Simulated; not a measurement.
## MnNiO2 under changes of volume

One of the cells (10.471 Å³/atom); the others are scaled copies at fixed shape and fractional positions:

```
Ni Mn O
1.0
     3.09444    0.00000    0.00000
     0.00000    3.09444    0.00000
     0.00000    0.00000    4.37409
Ni Mn O
1 1 2
Direct
  0.00000 0.00000 0.00000
  0.50000 0.50000 0.50000
  0.00000 0.00000 0.50000
  0.50000 0.50000 0.00000
```

The cell comes from a database or a generator and needn't be the stable form of this composition.

| Quantity | Value |
| --- | --- |
| Program | unnamed code |
| Functional | LDA |
| Potentials or basis | built-in PAW |
| Cutoff | 420 eV (not typed: the program's choice for these potentials) |
| k mesh | 9 × 9 × 6 |
| Occupations | fermi-dirac, width 0.05 eV |
| Spin | collinear spin, ferromagnetic start |
| Starting moments | [1.0, 4.0, 0.0, 0.0] μB |

```csv
volume (Å³/atom),energy over the lowest point (meV/atom),pressure (GPa),moment (μB per cell)
9.843,0.00,-18.8,4.88
10.052,26.27,-20.0,5.64
10.262,53.76,-22.0,5.77
10.471,83.89,-23.8,5.87
10.680,116.13,-25.3,5.97
10.890,150.12,-26.6,6.07
11.099,?,?,?
```

Q: What does the run at 11.099 Å³/atom give?

A: Energy over the lowest point 185.63 meV/atom; pressure -27.9 GPa; moment 6.15 μB per cell.

Worked out: A Birch-Murnaghan fit of order 3 (a polynomial in V^(-2/3)) to the other rows has no minimum within the range. It gives 186.38 meV/atom at 11.099 Å³/atom, against the run's 185.63, and -dE/dV = -28.5 GPa, against -27.9. The moment follows no smooth curve through the other rows.

Energies are extrapolated to zero smearing.

Caveats: only a ferromagnetic start was run, and an antiferromagnetic order may lie lower in energy; the PAW data sets come from PBE, with cores solved anew for the run's functional, which leaves a small shift of forces and pressure.

Time and hardware: 7 timed runs behind this (LDA single point; inputs of 4 atoms) took 8.5 to 25 s of wall time each (median 14 s), on 2 threads of Arm Neoverse V2. Launch command: `dft run input.yaml --threads 2 --pin off --max-ram 5632MiB --backend cpu --events-out ev --progress --plain --runs-dir out`. The hosts were shared with other jobs. The program was a development build.
